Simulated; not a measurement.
# Ba⁺ in [Xe] 6s1: an all-electron calculation

Aim: the levels, the sizes of the orbitals and the parts of the energy of the barium ion Ba+.

Program: a radial shooting solver on a logarithmic mesh, Libxc functionals. Level of theory: scalar-relativistic Kohn-Sham, PBEsol, spin-unpolarised, spherical densities, finite nucleus. These are calculated values, not measurements, unless marked.

## 1. Starting point

* element: barium (Z = 56)
* charge: +1
* electrons: 55
* configuration: [Xe] 6s1
* nuclear rms radius: 4.8378 fm

Outer shells as boxes (Hund's rule):

Ba⁺
```
[Xe] core
6s [↑ ]
```

## 2. The run

Settings of this run:

```text
Z 56
configuration [Xe] 6s1 5d0 6p0
relativity scalar-relativistic
functional pbe_sol,pbe_sol
spin unpolarised
nucleus finite rms 4.8378 fm
c 137.035999084
```

Run with:

```sh
$ python run_ks.py task.json out
```

All runs below come from this command, one after another.

What does the calculation give?

As calculated:

| quantity | value |
| --- | --- |
| total energy | -8131.8308 hartree |
| exchange-correlation share of it | 2.39 % |
| −T/E | 1.0555 |
| highest occupied level | 6s, -7.588 eV |
| most extended occupied level | 6s, <r> = 4.32 bohr |
| radius at density 0.001 e/bohr³ | 4.71 bohr |
| maxima of the radial density | 4 |
| ionisation energy, NIST | 10.004 (exp.) eV |

What this shows: The radial density shows 4 maxima for 6 occupied principal shells; where shells overlap, one shows as a shoulder or not at all. Relativity lifts −T/E to 1.056. Minus the highest eigenvalue, 7.588 eV, is 76 % of the tabulated ionisation energy (10.004 eV); the potential of a semilocal functional falls off too fast, so its top eigenvalue is too shallow. Spin polarisation and multiplet splitting are left out.

**Sources of the measured values.**

NIST reports: ionisation energy of Ba⁺ 10.0038 eV.

Run time: the run behind this took 0.16 s of wall time on one thread (processor not recorded).
